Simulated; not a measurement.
# Ba2NiWO6: where the electrons are, part 2 of 3

Aim: see in Ba2NiWO6 how the density differs from that of free atoms, which states sit where, how charge passes between sublattices, how the density follows a moved atom and how the functional moves the density. The geometry is as listed and is not relaxed.

DFT PBE, scalar-relativistic, plane waves, PAW. The steps go on from the part before.

### Step 4. Densities by energy window

The windows are set from the levels of the base run, in eV from its Fermi level.

input.yaml reads:

```yaml
crystal:
  lattice:
    - [0.0, 4.032, 4.032]
    - [4.032, 0.0, 4.032]
    - [4.032, 4.032, 0.0]
  atoms:
    - { symbol: Ba, position: [0.25, 0.25, 0.25] }
    - { symbol: Ba, position: [0.75, 0.75, 0.75] }
    - { symbol: Ni, position: [0.5, 0.5, 0.5], spin: 1.58 }
    - { symbol: W, position: [0.0, 0.0, 0.0], spin: 0.02 }
    - { symbol: O, position: [0.753, 0.247, 0.247], spin: 0.06 }
    - { symbol: O, position: [0.247, 0.753, 0.247], spin: 0.06 }
    - { symbol: O, position: [0.247, 0.753, 0.753], spin: 0.06 }
    - { symbol: O, position: [0.753, 0.247, 0.753], spin: 0.06 }
    - { symbol: O, position: [0.247, 0.247, 0.753], spin: 0.06 }
    - { symbol: O, position: [0.753, 0.753, 0.247], spin: 0.06 }
magnetization:
  spin_polarized: true
basis:
  ecutwfc: 420
  fft_grid_basis: typed
kpoints:
  mp_grid: { grid: [6, 6, 6] }
hamiltonian:
  xc: pbe
scf:
  occupations: { method: gaussian, width: 0.05 }
  n_extra_bands: 12
output:
  forces: true
  stress: false
  eigenvalues: true
  bader: false
  write_density: false
  volumetric_format: npy
  populations: true
  band_densities:
    - { e_range: [-1.15, -0.54] }
    - { e_range: [0.54, 1.15] }
    - { e_range: [-7.4, -5.1] }
    - { e_range: [-5.1, -2.83] }
    - { e_range: [0.52, 1.99] }
    - { e_range: [-7.41, -0.52] }
    - { e_range: [-12.24, -11.11] }
  dos:
    e_range: [-30, 8]
    de: 0.02
    method: { smearing: { sigma: 0.03, scheme: gaussian } }
    projected: { site_lists: { Ba: [Ba], Ni: [Ni], O: [O], W: [W] } }
checkpoint:
  read: start.run
  write: ck
  compress: false
  write_wavefunctions: false
  write_every: 100000
```

Run with:

```bash
$ dft run input.yaml --threads 2 --pin off --max-ram 4096MiB --backend cpu --events-out ev --progress --plain --runs-dir out
```

Output:

```text
Warning: checkpoint.read: spin seed differs: saved a3583c9020c6…, current 5f53ffddacaa…; the loaded state replaces the seed-built initial guess (but the starting_ns of a DFT+U solve that opens without the state's occupation matrices), so the run may converge into the producing seed's basin, or, where the symmetry group that follows from this deck's starting moments and starting_ns does not hold the saved magnetisation, lose that magnetisation at its first build. Where atoms have moved since the state was saved, this difference can also decide whether moments are moved with them. A self-consistent run of this deck without the state starts from its starting moments and, under a DFT+U term, its starting_ns
Warning: RAYON_NUM_THREADS=2 ignored (pool sized by the plan → 2); use --threads N
scf.n_extra_bands = 12 over 44 filled bands (N_el = 88.0): the run solves 56 bands
Engine: dft, x86_64-unknown-linux-gnu
Pseudopotentials: kind: paw
Pseudopotential: Ba, paw, valence charge 10, recommended cutoff 420 eV (normal), Ba.paw
Pseudopotential: Ni, paw, valence charge 18, recommended cutoff 420 eV (normal), Ni.paw
Pseudopotential: W, paw, valence charge 14, recommended cutoff 420 eV (normal), W.paw
Pseudopotential: O, paw, valence charge 6, recommended cutoff 420 eV (normal), O.paw
Functional definition: PBE
  parameter kappa = 0.804
  parameter beta = 0.06672455060314922
  exchange = pbe_x(kappa = kappa, mu = beta*pi^2/3)
  correlation = pbe_c(beta = beta)
Crystal: 10 atoms, lattice volume = 131.097 Å³
Basis set: ecut = 420 eV, 2637 PW (Γ), exchange–correlation on 80×80×80 points (8 copies of the dense FFT grid, shifted against one another)
Bands: 56, of which v1, the nominal top of the filled ones, is band 44 counted from 1 (43 counted from 0)
Symmetry: 48 space group operations
Space group: Fm-3m (ITA 225), of the structure as read, at distance tolerance 5.1e-5 Å
Magnetic group: BNS 225.116 (UNI 1618), of the structure as read, at distance tolerance 5.1e-5 Å
k-points: 16 of 216
Non-local potential: Ba, projectors of the file, l = 0: 3, l = 1: 2, l = 2: 2, l = 3: 2
Non-local potential: Ni, projectors of the file, l = 0: 3, l = 1: 2, l = 2: 3, l = 3: 1
Non-local potential: W, projectors of the file, l = 0: 3, l = 1: 2, l = 2: 2, l = 3: 1
Non-local potential: O, projectors of the file, l = 0: 2, l = 1: 2, l = 2: 1
PAW form: soft (Blöchl's): semilocal exchange-correlation on the pseudo side does not see the compensation charge
PAW one-centre angular grid: Ba, 194 points (default); XC on 64 Gauss nodes
PAW one-centre angular grid: Ni, 590 points (default); XC on 64 Gauss nodes
PAW one-centre angular grid: W, 590 points (default); XC on 64 Gauss nodes
PAW one-centre angular grid: O, 110 points (default); XC on 64 Gauss nodes
Initial density: read from a saved state, or passed on in memory by an earlier SCF of this step, an earlier step, the calling program or the single point that the run made first
Starting moments: Σ|m| = 1.96 μB on 8 of 10 sites; this step starts from the density that it was given
Initial wavefunctions: pseudopotential atomic-orbital guess
Functional: x = pbe(κ = 0.804, μ = 0.2195149727645171), c = pbe(β = 0.06672455060314922)
iter 1 solved again at ethr=2.52e-7 eV; its pass at ethr=3.10e-3 eV (dr2=2.21e-4 eV) is discarded
SCF iter   1: F=—  HF=-31536.040888 eV  |F-HF|=—  |Δ(HF+E_count)|=         —  Δρ=4.21e-7 (↑3.50e-7 ↓4.21e-7)  dr2=4.79e-10  dr2_m=2.81e-11  M=2.000 μB ∫|m|=2.091 μB  β_m=0.30  ethr=2.52e-7  ⟨swp⟩=3.8  Hψ=12969  notcnv=0
eigensolver tolerance schedule: the retry pair's looser diagonalisation over-reported the residual by 462185.24 of it (diagonalisation noise at an unbounded share of the residual, at the tolerance the schedule requests for it); recorded, not acted on — ethr = c·dr2/N_el stays at c = 1.0e-1
preconditioner: auto → Resta (q_TF=auto, 2.553 Å⁻¹)  ε∞=5.4  [insulator: Δε(μ)=1.096 eV  Ē_g=13.082 eV  σ=0.050 eV  W_gap=1.00  n_scr=26 (ndim 8)  ℏωp=27.5 eV  f_vac=0.000  D(μ)=0.00/eV (n_scr^D=0)  ε∞_Penn≈5.4]
spin=Collinear: Resta preconditioning applied to the charge; magnetization (m = ρ↑ − ρ↓) channel mixes plain (no charge-response kernel on spin).
SCF iter   2: F=—  HF=-31536.040886 eV  |F-HF|=—  |Δ(HF+E_count)|=   2.16e-6  Δρ=4.00e-7 (↑2.49e-7 ↓4.00e-7)  dr2=3.88e-10  dr2_m=1.15e-11  M=2.000 μB ∫|m|=2.091 μB  β_m=0.24  ethr=1.00e-12  ⟨swp⟩=10.6  Hψ=9059  notcnv=0
SCF iter   3: F=-31536.040886 eV  HF=-31536.040886 eV  |F-HF|=4.73e-11  |Δ(HF+E_count)|=  6.18e-11  Δρ=1.61e-7 (↑1.40e-7 ↓1.61e-7)  dr2=8.98e-11  dr2_m=2.37e-12  M=2.000 μB ∫|m|=2.091 μB  ethr=1.00e-12  ⟨swp⟩=1.3  Hψ=3736  notcnv=0
SCF 1 converged in 3 iterations: F = -31536.040886 eV  dr2 = 8.98e-11
SCF converged after 3 iterations
Magnetization: 2.0000 μB (45.0000 up, 43.0000 down)
Absolute magnetization: 2.0920 μB (∫|ρ↑−ρ↓|, with the PAW one-centre terms)
Spin contamination: 0.0086 ħ² per cell (⟨S²⟩ above its minimum at these occupations)
Per-site moments (μB) at R_I (Å): [(-0.0020413672340666806, 1.1761023358673512), (-0.0020413672340665635, 1.1761023358673512), (1.5807007403258404, 0.8415792000000002), (0.023768195880430974, 0.8216207999999999), (0.058320640433164504, 0.8216208), (0.058320640433164546, 0.8216208), (0.05832064043316444, 0.8216207999999999), (0.0583206404331645, 0.8216207999999999), (0.05832064043316442, 0.8216208), (0.05832064043316443, 0.8216207999999999)]
Free energy (F): -31536.040886 eV
Harris-Foulkes:  -31536.040886 eV  (|F-HF|=4.73e-11)
Internal energy: -31536.040886 eV  (E = F + TS)
E sigma→0 (E₀):  -31536.040886 eV
Fermi energy:    12.258886 eV
--- Per-component energies (eV) ---
  E_band       = -527.210180
  E_kinetic    = 2111.675544
  E_local      = -8277.169754  (includes V_loc(G=0)·N_el)
  E_nonlocal   = 1039.419197
  E_hartree    = 3358.433061
  E_xc         = -1131.534682
  E_vxc        = -1185.523126  (∫ρ·V_xc dr)
  E_paw        = -21590.401488  (= ΣΔE_a)
  E_vpaw       = -932.493185  (= ΣTr[D̂ρ^β])
  E_aug_tail   = 0.015144  (compensation charges beyond the density's cutoff)
  E_ewald      = -7046.477909
  E_smearing   = -0.000000  (= −TS)
  E_closure    = -0.000000  (closes the sum)
  Σ components = -31536.040886   (vs F -31536.040886, Δ=0.00e0)
--- Forces (eV/Å), atoms counted from 1 ---
  atom   1  Ba    -0.00000000    -0.00000000    -0.00000000
  atom   2  Ba     0.00000000     0.00000000     0.00000000
  atom   3  Ni     0.00000000    -0.00000000    -0.00000000
  atom   4  W     -0.00000000     0.00000000    -0.00000000
  atom   5  O     -1.78131802     0.00000000    -0.00000000
  atom   6  O      0.00000000    -1.78131802     0.00000000
  atom   7  O      1.78131802     0.00000000    -0.00000000
  atom   8  O     -0.00000000     1.78131802     0.00000000
  atom   9  O      0.00000000    -0.00000000    -1.78131802
  atom  10  O      0.00000000     0.00000000     1.78131802
  max |Σ_I F_I| component: 8.88e-16 eV/Å
--- Band table (eV; the first three rows and the last of 32) ---
  k-point 0 ↑: bands = ["-92.5508", "-63.9140", "-52.9192", "-52.9192", "-52.9192", "-28.0789", "-28.0789", "-28.0789", "-14.0740", "-13.8273", "-6.6313", "-5.8787", "-5.8787", "-5.5511", "-5.5511", "-5.5511", "0.0510", "0.0510", "0.0510", "0.7395", "0.7395", "0.7395", "4.8792", "5.7809", "5.7809", "7.5943", "7.5943", "7.5943", "7.9132", "7.9132", "7.9132", "9.4287", "9.4287", "9.4287", "9.8294", "9.8294", "9.8294", "10.2589", "10.2589", "10.2589", "10.3088", "10.3088", "10.5119", "10.5119", "10.5119", "13.6816", "13.6816", "13.6816", "15.7899", "15.7899", "17.1542", "17.2744", "17.2744", "17.2744", "19.0490", "19.0490"]
  k-point 1 ↑: bands = ["-92.5508", "-63.9140", "-52.9192", "-52.9192", "-52.9191", "-28.0790", "-28.0789", "-28.0789", "-14.0526", "-13.8400", "-6.6269", "-5.9174", "-5.9174", "-5.6781", "-5.5251", "-5.5251", "0.1387", "0.1387", "0.2740", "0.7419", "0.7419", "0.8518", "5.0849", "5.8532", "5.8532", "7.3500", "7.5619", "7.5619", "7.6317", "7.7259", "7.7259", "8.9451", "8.9451", "9.4498", "9.4922", "9.7948", "9.7948", "10.2087", "10.2087", "10.2542", "10.3453", "10.3453", "10.4345", "10.9137", "10.9137", "13.6738", "13.7021", "13.7021", "16.1527", "16.1527", "17.5121", "17.5433", "17.5433", "17.7117", "18.9238", "18.9238"]
  k-point 2 ↑: bands = ["-92.5508", "-63.9140", "-52.9191", "-52.9191", "-52.9191", "-28.0791", "-28.0789", "-28.0789", "-13.9983", "-13.8766", "-6.5934", "-5.9818", "-5.9818", "-5.9439", "-5.4859", "-5.4859", "0.3518", "0.3518", "0.7132", "0.7132", "0.7639", "1.0750", "5.5970", "6.0411", "6.0411", "6.8033", "7.1544", "7.3102", "7.3102", "7.4867", "7.4867", "8.4205", "8.4205", "8.5023", "9.5911", "9.5911", "9.6661", "10.0284", "10.0284", "10.2310", "10.3748", "10.5043", "10.5043", "11.4766", "11.4766", "13.6467", "13.7068", "13.7068", "17.0386", "17.0386", "17.9558", "17.9558", "18.1933", "18.4160", "18.7246", "18.7246"]
  k-point 15 ↓: bands = ["-90.4761", "-63.8927", "-50.8983", "-50.8983", "-50.8983", "-28.0526", "-28.0525", "-28.0524", "-13.9455", "-13.9087", "-6.5837", "-6.2697", "-5.8177", "-5.5555", "-5.4942", "-5.4488", "0.7400", "0.7894", "0.8366", "0.9403", "0.9883", "1.0509", "5.2502", "6.3068", "6.4069", "6.4661", "6.9980", "7.3463", "7.7077", "7.7352", "8.0131", "8.6652", "8.7107", "9.0117", "9.2838", "9.4742", "9.4913", "9.5407", "9.6911", "10.3398", "11.0866", "11.4647", "11.5851", "13.0057", "13.2495", "13.6242", "13.9675", "14.2141", "17.0441", "17.9754", "18.5049", "18.6932", "18.7332", "18.7866", "19.1873", "19.6338"]
--- Löwdin populations: 10 sites ---
  site symbol       q [e]    m [muB]
     0     Ba      8.2479    -0.0011
     1     Ba      8.2479    -0.0011
     2     Ni     16.8189     1.5370
     3      W     12.3965     0.0208
     4      O      6.9141     0.0744
     5      O      6.9141     0.0744
     6      O      6.9141     0.0744
     7      O      6.9141     0.0744
     8      O      6.9141     0.0744
     9      O      6.9141     0.0744
  spilling = 0.009141 (of n_electrons = 88.000000)
--- Band densities, each state counted as filled ---
  window                                       electrons  max residual (eV)  cut levels
  e_range: [-1.15, -0.54]            1.055556 + 2.361111             3.6e-6           0
  e_range: [0.54, 1.15]              0.000000 + 1.083333             1.4e-4           0
  e_range: [-7.4, -5.1]              5.134259 + 4.152778             2.3e-6           0
  e_range: [-5.1, -2.83]             8.425926 + 8.504630             2.2e-6           0
  e_range: [0.52, 1.99]              3.000000 + 5.000000             1.8e-4           0
  e_range: [-7.41, -0.52]          23.000000 + 21.000000             4.5e-6           0
  e_range: [-12.24, -11.11]          6.000000 + 6.000000             1.9e-7           0
```

Wall time 4.5 s (2 threads of Intel Xeon 6975P-C (Granite Rapids), shared host); peak memory 0.61 GiB.

| window (eV from the valence-band maximum) | what it holds | electrons a cell | main Löwdin character |
| --- | --- | --- | --- |
| −11.7 to −10.6 eV | a separate group of bands | 12.00 | Ba 5p (90 %) |
| −6.9 to 0.0 eV | the whole upper valence band | 44.00 | O 2p (70 %) and Ni 3d (20 %) |
| −6.9 to −4.5 eV | the lower third of the upper valence band | 9.29 | O 2p (65 %), W 5d (15 %) and Ni 3d (10 %) |
| −4.5 to −2.3 eV | the middle third of the upper valence band | 16.93 | O 2p (75 %), Ni 3d (10 %) and W 5d (10 %) |
| −0.6 to 0.0 eV | the top of the valence band | 3.42 | Ni 3d (65 %) and O 2p (30 %) |
| +1.1 to +2.5 eV | a separate group of bands | 8.00 | W 5d (45 %), O 2p (30 %) and Ni 3d (20 %) |
| +1.1 to +1.7 eV | the bottom of the conduction band | 1.08 | Ni 3d (75 %) and O 2p (10 %) |

Density of the top of the valence band, scaled to one electron a cell, in a lattice plane of the grid's cell (edges 5.70 and 5.70 Å, at 0.247 of the third edge), which holds Ba and O.

Ten even steps from '0' (0.07 × 10⁻³ per Å³) to '9' (63.78 × 10⁻³ per Å³):
```
000000000000000000000000
000010000000000011000000
001233210000000123310000
000257641000000146752000
000147995100000149974100
000013686200000015974100
000001233100000001232100
000000000000000000000000
000000000000000000000000
000000000000000000000000
000000000000000000000000
000000000000000000000000
000000000000000134310000
000000000000000159941000
000000000000000137973100
000000000000000013774100
000000000000000001243100
000000000000000000011100
000000000000000000000000
000000000000000000000000
```
Columns run along the first of these edges and rows up along the second, over one cell in 24 and 20 even steps from the bottom left corner. Atoms in the plane (fractional): Ba at (0.25, 0.25), O at (0.75, 0.25), O at (0.75, 0.75), O at (0.25, 0.75).

Projected on a minimal set of atomic orbitals (Löwdin), they are Ni 3d (65 %) and O 2p (30 %). In space (atomic cells sized by Bader volumes) the density divides as Ni about 65 %, O about 35 %, W little and Ba little. It nearly vanishes midway along Ni–O contacts. Its net spin polarisation is −38 % (up less down). The states are tightly held on the atoms.

[end of part 2 of 3]
